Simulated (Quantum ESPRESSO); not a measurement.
# IrRu (P-6m2) in Quantum ESPRESSO: further runs, part 2 of 2

Quantum ESPRESSO 7.5.

## (4) Single point, LDA, 13.37 Å³/atom

Input file pw.in:

```
&CONTROL
  calculation = 'scf'
  prefix = 'pwscf'
  outdir = './tmp'
  pseudo_dir = './pseudo'
  tprnfor = .true.
  tstress = .true.
  disk_io = 'nowf'
/
&SYSTEM
  ibrav = 0
  nat = 2
  ntyp = 2
  ecutwfc = 45
  ecutrho = 360
  nbnd = 23
  occupations = 'smearing'
  smearing = 'fd'
  degauss = 0.00367493
/
&ELECTRONS
  conv_thr = 4d-10
  electron_maxstep = 120
  mixing_beta = 0.5
/
ATOMIC_SPECIES
Ir   192.2170 ir_lda_v1.2.uspp.F.UPF
Ru   101.0700 ru_lda_v1.2.uspp.F.UPF
CELL_PARAMETERS angstrom
   2.6880834467    0.0000000000    0.0000000000
  -1.3440417234    2.3279485524    0.0000000000
   0.0000000000    0.0000000000    4.2721675286
ATOMIC_POSITIONS crystal
Ir     0.0000000000    0.0000000000    0.5000000000
Ru     0.6666666667    0.3333333333    0.0000000000
K_POINTS automatic
11 11 6 0 0 0
```

Command:

```bash
$ OMP_NUM_THREADS=1 mpirun -n 2 pw.x -nk 2 -in pw.in > pw.out
```

It converged, with:

| Property | Result |
| --- | --- |
| Free energy | -5120.2459 eV |
| Pressure | 3.0 GPa |
| Band gap on the k mesh | none (metal or under the smearing width) |

## (5) Single point, LDA, 13.65 Å³/atom

pw.in, as its differences from that of step 4:

```diff
@@ -29,5 +29,5 @@
 CELL_PARAMETERS angstrom
-   2.6880834467    0.0000000000    0.0000000000
-  -1.3440417234    2.3279485524    0.0000000000
-   0.0000000000    0.0000000000    4.2721675286
+   2.7066225391    0.0000000000    0.0000000000
+  -1.3533112696    2.3440038773    0.0000000000
+   0.0000000000    0.0000000000    4.3016316840
 ATOMIC_POSITIONS crystal
```

Command:

```bash
$ OMP_NUM_THREADS=1 mpirun -n 2 pw.x -nk 2 -in pw.in > pw.out
```

It converged, with:

```yaml
Free_energy: -5120.2431 eV
Pressure: -4.9 GPa
Band_gap_on_the_k_mesh: none (metal or under the smearing width)
```

## (6) Single point, LDA, 13.92 Å³/atom

pw.in, as its differences from that of step 5:

```diff
@@ -29,5 +29,5 @@
 CELL_PARAMETERS angstrom
-   2.7066225391    0.0000000000    0.0000000000
-  -1.3533112696    2.3440038773    0.0000000000
-   0.0000000000    0.0000000000    4.3016316840
+   2.7249110840    0.0000000000    0.0000000000
+  -1.3624555420    2.3598422218    0.0000000000
+   0.0000000000    0.0000000000    4.3306976446
 ATOMIC_POSITIONS crystal
```

Potentials or basis: GBRV 1.5 LDA.

Command:

```bash
$ OMP_NUM_THREADS=1 mpirun -n 2 pw.x -nk 2 -in pw.in > pw.out
```

It converged, with:

```
Free energy            : -5120.2143 eV
Pressure               : -11.9 GPa
Band gap on the k mesh : none (metal or under the smearing width)
```

## (7) Single point, LDA, 14.20 Å³/atom

pw.in, as its differences from that of step 6:

```diff
@@ -29,5 +29,5 @@
 CELL_PARAMETERS angstrom
-   2.7249110840    0.0000000000    0.0000000000
-  -1.3624555420    2.3598422218    0.0000000000
-   0.0000000000    0.0000000000    4.3306976446
+   2.7429573787    0.0000000000    0.0000000000
+  -1.3714786893    2.3754707714    0.0000000000
+   0.0000000000    0.0000000000    4.3593785973
 ATOMIC_POSITIONS crystal
```

Command:

```bash
$ OMP_NUM_THREADS=1 mpirun -n 2 pw.x -nk 2 -in pw.in > pw.out
```

The run converged. Its results:

```
Free energy            : -5120.1627 eV
Pressure               : -18.0 GPa
Band gap on the k mesh : none (metal or under the smearing width)
```

## (8) Single point, LDA, 14.48 Å³/atom

pw.in, as its differences from that of step 7:

```diff
@@ -29,5 +29,5 @@
 CELL_PARAMETERS angstrom
-   2.7429573787    0.0000000000    0.0000000000
-  -1.3714786893    2.3754707714    0.0000000000
-   0.0000000000    0.0000000000    4.3593785973
+   2.7607692893    0.0000000000    0.0000000000
+  -1.3803846447    2.3908963385    0.0000000000
+   0.0000000000    0.0000000000    4.3876870437
 ATOMIC_POSITIONS crystal
```

Command:

```bash
$ OMP_NUM_THREADS=1 mpirun -n 2 pw.x -nk 2 -in pw.in > pw.out
```

The run converged. Its results:

```yaml
Free_energy: -5120.0908 eV
Pressure: -23.5 GPa
Band_gap_on_the_k_mesh: none (metal or under the smearing width)
```

## (9) Single point, LDA, 14.76 Å³/atom

pw.in, as its differences from that of step 8:

```diff
@@ -29,5 +29,5 @@
 CELL_PARAMETERS angstrom
-   2.7607692893    0.0000000000    0.0000000000
-  -1.3803846447    2.3908963385    0.0000000000
-   0.0000000000    0.0000000000    4.3876870437
+   2.7783542812    0.0000000000    0.0000000000
+  -1.3891771406    2.4061253882    0.0000000000
+   0.0000000000    0.0000000000    4.4156348485
 ATOMIC_POSITIONS crystal
```

Potentials or basis: GBRV 1.5 LDA.

Command:

```bash
$ OMP_NUM_THREADS=1 mpirun -n 2 pw.x -nk 2 -in pw.in > pw.out
```

The run converged. Its results:

```yaml
Free_energy: -5120.0011 eV
Pressure: -28.3 GPa
Band_gap_on_the_k_mesh: none (metal or under the smearing width)
```

## (10) Equation of state, LDA

Potentials or basis: GBRV 1.5 LDA.

This step only gathers the single runs of the series.

Results:

| Item | Value |
| --- | --- |
| Equilibrium volume | 13.48 Å³/atom |
| Bulk modulus at fixed shape and positions | 388 GPa |
| Pressure derivative of the bulk modulus | 5.0 |

Energy against volume, from the lowest point:
| volume (Å³/atom) | energy (meV/atom) |
| --- | --- |
| 13.089 | 13.21 |
| 13.367 | 0.00 |
| 13.645 | 1.41 |
| 13.924 | 15.80 |
| 14.202 | 41.61 |
| 14.481 | 77.56 |
| 14.759 | 122.38 |

Caveat: the cell was scaled at fixed shape and fractional positions, which overstates the stiffness of a crystal with free parameters, most of all of layers and chains.
